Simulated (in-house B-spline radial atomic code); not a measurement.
# Mt³⁸⁺: binding energies from hole states

Aim: the cost of two holes at once in Mt³⁸⁺, against the sum of the two single holes.

Program: in-house B-spline radial atomic code version 1. Level of theory: Dirac-Hartree-Fock, average of configuration, Fermi nucleus, basis-set limit. These are calculated values, not measurements, unless marked.

## 1. The system

* element: meitnerium (Z = 109)
* charge: +38
* electrons: 71
* configuration: [Xe] 4f14 5d3
* Hamiltonian: Dirac-Coulomb
* nucleus: Fermi, rms radius 6.020 fm

Outer shells as boxes (Hund's rule):

[Xe] 4f14 5d3
```
[Xe] core
4f [↑↓][↑↓][↑↓][↑↓][↑↓][↑↓][↑↓]
5d [↑ ][↑ ][↑ ][  ][  ]
```

The boxes draw the filling by Hund's rule, which heavy ions in jj coupling don't follow; these runs average over all states of the configuration.

Input settings:

```ini
Z = 109
electrons = 71.0
configuration = [Xe] 4f14 5d3
hamiltonian = dirac
method = hf
spin_polarised = False
nucleus = fermi
rms_radius = 6.019619753085271
mass_number = 277
atomic_mass = 277.153525
speed_of_light = 137.035999084
```

The reference is known from an earlier run: -43231.184758 hartree in all. Up to eight levels, counted from the top:

```tsv
orbital	occupation	energy (eV)	<r> (bohr)
4d5/2	6	-2629.11	0.2767
4f5/2	6	-2151.22	0.2550
4f7/2	8	-2119.06	0.2600
5s1/2	2	-1845.01	0.4577
5p1/2	2	-1730.54	0.4622
5p3/2	4	-1517.53	0.5230
5d3/2	1.2	-1355.05	0.5352
5d5/2	1.8	-1320.14	0.5511
```

Single holes known from earlier runs (ΔSCF): 1s 179985.7 eV, 2p1/2 36243.3 eV, 3s 10932.1 eV, 3p3/2 8184.66 eV, 4p1/2 3752.79 eV, 5p1/2 1729.38 eV, 5p3/2 1516.75 eV.

## 2. The 1s and 5p3/2 holes

In configurations, a minus sign after the shell means j = l − 1/2 and a plus sign j = l + 1/2; the count of electrons follows.

Settings: those of step 1 with these lines changed.

```diff
@@ -1,4 +1,4 @@
 Z = 109
-electrons = 71.0
-configuration = [Xe] 4f14 5d3
+electrons = 69.0
+configuration = 1s1 2s2 2p6 3s2 3p6 3d10 4s2 4p6 4d10 4f14 5s2 5p-2 5p+3 5d3
 hamiltonian = dirac
```

Main fields of the result record, rounded:

```text
status: converged
iterations: 9
energy [hartree]: {"total": -36558.7806293, "kinetic": 49459.0710579, "nuclear": -96730.7577644, "coulomb": 11195.1358264, "exact_exchange": -482.22974913}
breit [hartree]: {"gaunt": 42.96215, "retardation": -5.551247, "frequency_dependence": -1.246764}
qed [hartree]: {"self_energy": 48.69734, "uehling": -16.04324, "wichmann_kroll": 0.9962343}
recoil [hartree]: 0.04058729
total_with_corrections [hartree]: -36488.9255737
orbitals [hartree, bohr; first row names the columns]:
  - ["name", "occ", "eps", "<r>"]
  - ["1s1/2", 1.0, -6707.5191, 0.010326]
  - ["2s1/2", 2.0, -1400.29, 0.042074]
  - ["2p1/2", 2.0, -1370.5686, 0.03278]
  - ["2p3/2", 4.0, -1016.3695, 0.045616]
  - ["3s1/2", 2.0, -414.44612, 0.11081]
  - ["3p1/2", 2.0, -398.14678, 0.1024]
  - ["3p3/2", 4.0, -312.01373, 0.12505]
  - ["3d3/2", 4.0, -284.27883, 0.10673]
  - ["3d5/2", 6.0, -269.02086, 0.11304]
  - ["4s1/2", 2.0, -153.47639, 0.23642]
  - ["4p1/2", 2.0, -145.2067, 0.23142]
  - ["4p3/2", 4.0, -120.15245, 0.27109]
  - ["4d3/2", 4.0, -106.51773, 0.26191]
  - ["4d5/2", 6.0, -102.23943, 0.27257]
  - ["4f5/2", 6.0, -84.425689, 0.25067]
  - ["4f7/2", 8.0, -83.168818, 0.25559]
  - ["5s1/2", 2.0, -71.99584, 0.4496]
  - ["5p1/2", 2.0, -67.983144, 0.45259]
  - ["5p3/2", 3.0, -59.705423, 0.51199]
  - ["5d3/2", 1.2, -53.610183, 0.52259]
  - ["5d5/2", 1.8, -52.158015, 0.53842]
sum_r [bohr^k]: {"-1": 887.865, "1": 15.56269, "2": 5.473327}
energy_minus_base [hartree]: 6672.40413
energy_minus_base_with_corrections [hartree]: 6622.11728
```

Wall time 1 s (1 thread, shared host).

energy_minus_base is the energy less that of the reference run.

## 3. The 3p3/2 and 4p1/2 holes

Settings: those of step 2 with these lines changed.

```diff
@@ -2,3 +2,3 @@
 electrons = 69.0
-configuration = 1s1 2s2 2p6 3s2 3p6 3d10 4s2 4p6 4d10 4f14 5s2 5p-2 5p+3 5d3
+configuration = 1s2 2s2 2p6 3s2 3p-2 3p+3 3d10 4s2 4p-1 4p+4 4d10 4f14 5s2 5p6 5d3
 hamiltonian = dirac
```

Result record:

```text
status: converged
iterations: 9
energy [hartree]: {"total": -42788.7930241, "kinetic": 59542.2131925, "nuclear": -113251.640753, "coulomb": 11482.3086412, "exact_exchange": -561.674104519}
breit [hartree]: {"gaunt": 77.79537, "retardation": -7.858969, "frequency_dependence": -2.174719}
qed [hartree]: {"self_energy": 74.76333, "uehling": -25.3256, "wichmann_kroll": 1.573974}
recoil [hartree]: 0.0434848
total_with_corrections [hartree]: -42669.9761544
orbitals [hartree, bohr; first row names the columns]:
  - ["name", "occ", "eps", "<r>"]
  - ["1s1/2", 2.0, -6631.5706, 0.010341]
  - ["2s1/2", 2.0, -1384.2165, 0.04241]
  - ["2p1/2", 2.0, -1346.0528, 0.033228]
  - ["2p3/2", 4.0, -1003.476, 0.046053]
  - ["3s1/2", 2.0, -411.46654, 0.11159]
  - ["3p1/2", 2.0, -393.8751, 0.1036]
  - ["3p3/2", 3.0, -310.57605, 0.12636]
  - ["3d3/2", 4.0, -283.28383, 0.10758]
  - ["3d5/2", 6.0, -268.34438, 0.11379]
  - ["4s1/2", 2.0, -153.37412, 0.23728]
  - ["4p1/2", 1.0, -145.17789, 0.23345]
  - ["4p3/2", 4.0, -120.35138, 0.27119]
  - ["4d3/2", 4.0, -106.80983, 0.26238]
  - ["4d5/2", 6.0, -102.87384, 0.27255]
  - ["4f5/2", 6.0, -85.566996, 0.2494]
  - ["4f7/2", 8.0, -84.368128, 0.25428]
  - ["5s1/2", 2.0, -72.274247, 0.44977]
  - ["5p1/2", 2.0, -67.996641, 0.45288]
  - ["5p3/2", 4.0, -59.817387, 0.5119]
  - ["5d3/2", 1.2, -53.807033, 0.52123]
  - ["5d5/2", 1.8, -52.456112, 0.53643]
sum_r [bohr^k]: {"-1": 1039.677, "1": 15.73089, "2": 5.678523}
energy_minus_base [hartree]: 442.391734
energy_minus_base_with_corrections [hartree]: 441.066702
```

It took 1 s on 1 thread, shared host.

## 4. The 5p3/2 and 5p1/2 holes

Settings: those of step 3 with these lines changed.

```diff
@@ -2,3 +2,3 @@
 electrons = 69.0
-configuration = 1s2 2s2 2p6 3s2 3p-2 3p+3 3d10 4s2 4p-1 4p+4 4d10 4f14 5s2 5p6 5d3
+configuration = 1s2 2s2 2p6 3s2 3p6 3d10 4s2 4p6 4d10 4f14 5s2 5p-1 5p+3 5d3
 hamiltonian = dirac
```

Result record:

```text
status: converged
iterations: 9
energy [hartree]: {"total": -43110.2286907, "kinetic": 59940.1620446, "nuclear": -114203.208325, "coulomb": 11731.8450047, "exact_exchange": -579.027414825}
breit [hartree]: {"gaunt": 78.9949, "retardation": -8.031574, "frequency_dependence": -2.259707}
qed [hartree]: {"self_energy": 74.93084, "uehling": -25.33408, "wichmann_kroll": 1.575055}
recoil [hartree]: 0.04325795
total_with_corrections [hartree]: -42990.3100033
orbitals [hartree, bohr; first row names the columns]:
  - ["name", "occ", "eps", "<r>"]
  - ["1s1/2", 2.0, -6623.2469, 0.010342]
  - ["2s1/2", 2.0, -1377.4587, 0.042432]
  - ["2p1/2", 2.0, -1338.925, 0.033247]
  - ["2p3/2", 4.0, -996.96786, 0.046056]
  - ["3s1/2", 2.0, -407.06964, 0.11185]
  - ["3p1/2", 2.0, -388.95649, 0.10379]
  - ["3p3/2", 4.0, -305.94005, 0.12641]
  - ["3d3/2", 4.0, -278.30533, 0.10803]
  - ["3d5/2", 6.0, -263.69559, 0.11429]
  - ["4s1/2", 2.0, -151.00797, 0.23888]
  - ["4p1/2", 2.0, -142.24694, 0.2349]
  - ["4p3/2", 4.0, -118.20903, 0.27421]
  - ["4d3/2", 4.0, -104.70155, 0.26521]
  - ["4d5/2", 6.0, -100.64007, 0.27589]
  - ["4f5/2", 6.0, -83.122753, 0.25397]
  - ["4f7/2", 8.0, -81.939076, 0.2589]
  - ["5s1/2", 2.0, -71.032523, 0.45416]
  - ["5p1/2", 1.0, -67.129298, 0.45793]
  - ["5p3/2", 3.0, -59.041559, 0.51733]
  - ["5d3/2", 1.2, -52.928856, 0.52899]
  - ["5d5/2", 1.8, -51.664273, 0.54373]
sum_r [bohr^k]: {"-1": 1048.407, "1": 15.29839, "2": 5.365291}
energy_minus_base [hartree]: 120.956067
energy_minus_base_with_corrections [hartree]: 120.732853
```

Wall time 1 s (1 thread, shared host).

Radial density 4πr²n(r) and radial functions P(r) = rR(r):

```tsv
r (bohr)	4πr²n	5p3/2	5d5/2
0.00108	66.89	0.0082	0.0001
0.00160	97.33	0.0163	0.0002
0.00237	133.5	0.0321	0.0005
0.00351	168.7	0.0618	0.0016
0.00520	190.4	0.1153	0.0046
0.00771	187.1	0.2051	0.0130
0.0114	166.8	0.3367	0.0354
0.0169	166.8	0.4897	0.0910
0.0251	205.1	0.5709	0.2134
0.0372	213.9	0.3977	0.4301
0.0551	179.6	-0.1512	0.6851
0.0817	212.4	-0.7310	0.7033
0.121	186.4	-0.4288	0.0929
0.180	149.5	0.7901	-0.8710
0.266	147.4	0.7729	-0.7185
0.394	57.82	-1.0806	0.9117
0.585	23.11	-1.6051	1.6103
0.866	2.031	-0.4894	0.6256
1.28	0.01036	-0.0294	0.0534
1.90	8.035e-07	-0.0002	0.0005
```

On the record's full grid the radial density has clear maxima near r = 0.0063, 0.031, 0.100, 0.22 bohr.

## 5. The 2p1/2 and 3s holes

Settings: those of step 4 with these lines changed.

```diff
@@ -2,3 +2,3 @@
 electrons = 69.0
-configuration = 1s2 2s2 2p6 3s2 3p6 3d10 4s2 4p6 4d10 4f14 5s2 5p-1 5p+3 5d3
+configuration = 1s2 2s2 2p-1 2p+4 3s1 3p6 3d10 4s2 4p6 4d10 4f14 5s2 5p6 5d3
 hamiltonian = dirac
```

Result record:

```text
status: converged
iterations: 9
energy [hartree]: {"total": -41489.2214419, "kinetic": 56841.199299, "nuclear": -108983.120081, "coulomb": 11183.4345093, "exact_exchange": -530.735169275}
breit [hartree]: {"gaunt": 70.00931, "retardation": -7.238395, "frequency_dependence": -2.367749}
qed [hartree]: {"self_energy": 72.82414, "uehling": -24.51634, "wichmann_kroll": 1.52019}
recoil [hartree]: 0.04612096
total_with_corrections [hartree]: -41378.9441581
orbitals [hartree, bohr; first row names the columns]:
  - ["name", "occ", "eps", "<r>"]
  - ["1s1/2", 2.0, -6661.7906, 0.010332]
  - ["2s1/2", 2.0, -1398.2328, 0.042273]
  - ["2p1/2", 1.0, -1365.9572, 0.033188]
  - ["2p3/2", 4.0, -1017.845, 0.045745]
  - ["3s1/2", 1.0, -417.22431, 0.11112]
  - ["3p1/2", 2.0, -398.78807, 0.1026]
  - ["3p3/2", 4.0, -314.23227, 0.12496]
  - ["3d3/2", 4.0, -287.82906, 0.10647]
  - ["3d5/2", 6.0, -272.76623, 0.11261]
  - ["4s1/2", 2.0, -154.74498, 0.23555]
  - ["4p1/2", 2.0, -146.27279, 0.23099]
  - ["4p3/2", 4.0, -121.4, 0.26943]
  - ["4d3/2", 4.0, -107.99774, 0.25988]
  - ["4d5/2", 6.0, -103.73579, 0.27023]
  - ["4f5/2", 6.0, -86.113151, 0.24725]
  - ["4f7/2", 8.0, -84.806185, 0.25215]
  - ["5s1/2", 2.0, -72.595828, 0.44783]
  - ["5p1/2", 2.0, -68.401899, 0.45096]
  - ["5p3/2", 4.0, -60.130215, 0.50934]
  - ["5d3/2", 1.2, -54.097665, 0.51842]
  - ["5d5/2", 1.8, -52.717736, 0.53361]
sum_r [bohr^k]: {"-1": 1000.497, "1": 15.82904, "2": 5.667349}
energy_minus_base [hartree]: 1741.96332
energy_minus_base_with_corrections [hartree]: 1732.0987
```

Wall time 0.99 s (1 thread, shared host).

## 6. The 1s and 1s holes

Settings: those of step 5 with these lines changed.

```diff
@@ -2,3 +2,3 @@
 electrons = 69.0
-configuration = 1s2 2s2 2p-1 2p+4 3s1 3p6 3d10 4s2 4p6 4d10 4f14 5s2 5p6 5d3
+configuration = 2s2 2p6 3s2 3p6 3d10 4s2 4p6 4d10 4f14 5s2 5p6 5d3
 hamiltonian = dirac
```

Result record:

```text
status: converged
iterations: 9
energy [hartree]: {"total": -29915.3709734, "kinetic": 38772.5268823, "nuclear": -79027.3433826, "coulomb": 10818.5528392, "exact_exchange": -479.107312229}
breit [hartree]: {"gaunt": 27.98497, "retardation": -2.935673, "frequency_dependence": -0.1720366}
qed [hartree]: {"self_energy": 22.03131, "uehling": -6.565535, "wichmann_kroll": 0.4067752}
recoil [hartree]: 0.0384943
total_with_corrections [hartree]: -29874.5826674
orbitals [hartree, bohr; first row names the columns]:
  - ["name", "occ", "eps", "<r>"]
  - ["2s1/2", 2.0, -1423.5535, 0.041753]
  - ["2p1/2", 2.0, -1402.9398, 0.032321]
  - ["2p3/2", 4.0, -1036.2261, 0.045182]
  - ["3s1/2", 2.0, -422.12148, 0.10978]
  - ["3p1/2", 2.0, -407.66606, 0.10104]
  - ["3p3/2", 4.0, -318.38901, 0.12371]
  - ["3d3/2", 4.0, -290.54068, 0.10544]
  - ["3d5/2", 6.0, -274.6267, 0.1118]
  - ["4s1/2", 2.0, -156.16793, 0.23393]
  - ["4p1/2", 2.0, -148.33558, 0.22824]
  - ["4p3/2", 4.0, -122.32405, 0.26758]
  - ["4d3/2", 4.0, -108.51291, 0.25847]
  - ["4d5/2", 6.0, -104.04282, 0.26922]
  - ["4f5/2", 6.0, -85.913696, 0.24728]
  - ["4f7/2", 8.0, -84.597575, 0.25224]
  - ["5s1/2", 2.0, -73.04266, 0.4452]
  - ["5p1/2", 2.0, -69.048824, 0.4468]
  - ["5p3/2", 4.0, -60.434056, 0.50674]
  - ["5d3/2", 1.2, -54.261321, 0.51654]
  - ["5d5/2", 1.8, -52.81852, 0.53234]
sum_r [bohr^k]: {"-1": 725.1981, "1": 15.87243, "2": 5.63117}
energy_minus_base [hartree]: 13315.8138
energy_minus_base_with_corrections [hartree]: 13236.4602
```

Run time: 0.93 s. Hardware: 1 thread, shared host.

## 7. What the holes cost

| two holes | ΔSCF (eV) | less the two single holes (eV) |
| --- | --- | --- |
| 1s and 5p3/2 | 181565.4 | 62.88 |
| 3p3/2 and 4p1/2 | 12038.1 | 100.64 |
| 5p3/2 and 5p1/2 | 3291.38 | 45.25 |
| 2p1/2 and 3s | 47401.2 | 225.90 |
| 1s and 1s | 362341.8 | 2370.29 |

Two holes cost more than the sum of each, because the second electron leaves a more charged ion. The excess runs from 45.3 eV (5p3/2 and 5p1/2) to 2370.3 eV (1s and 1s); it tends to be largest where both holes are compact. Values are for the free ion, measured from the vacuum level.
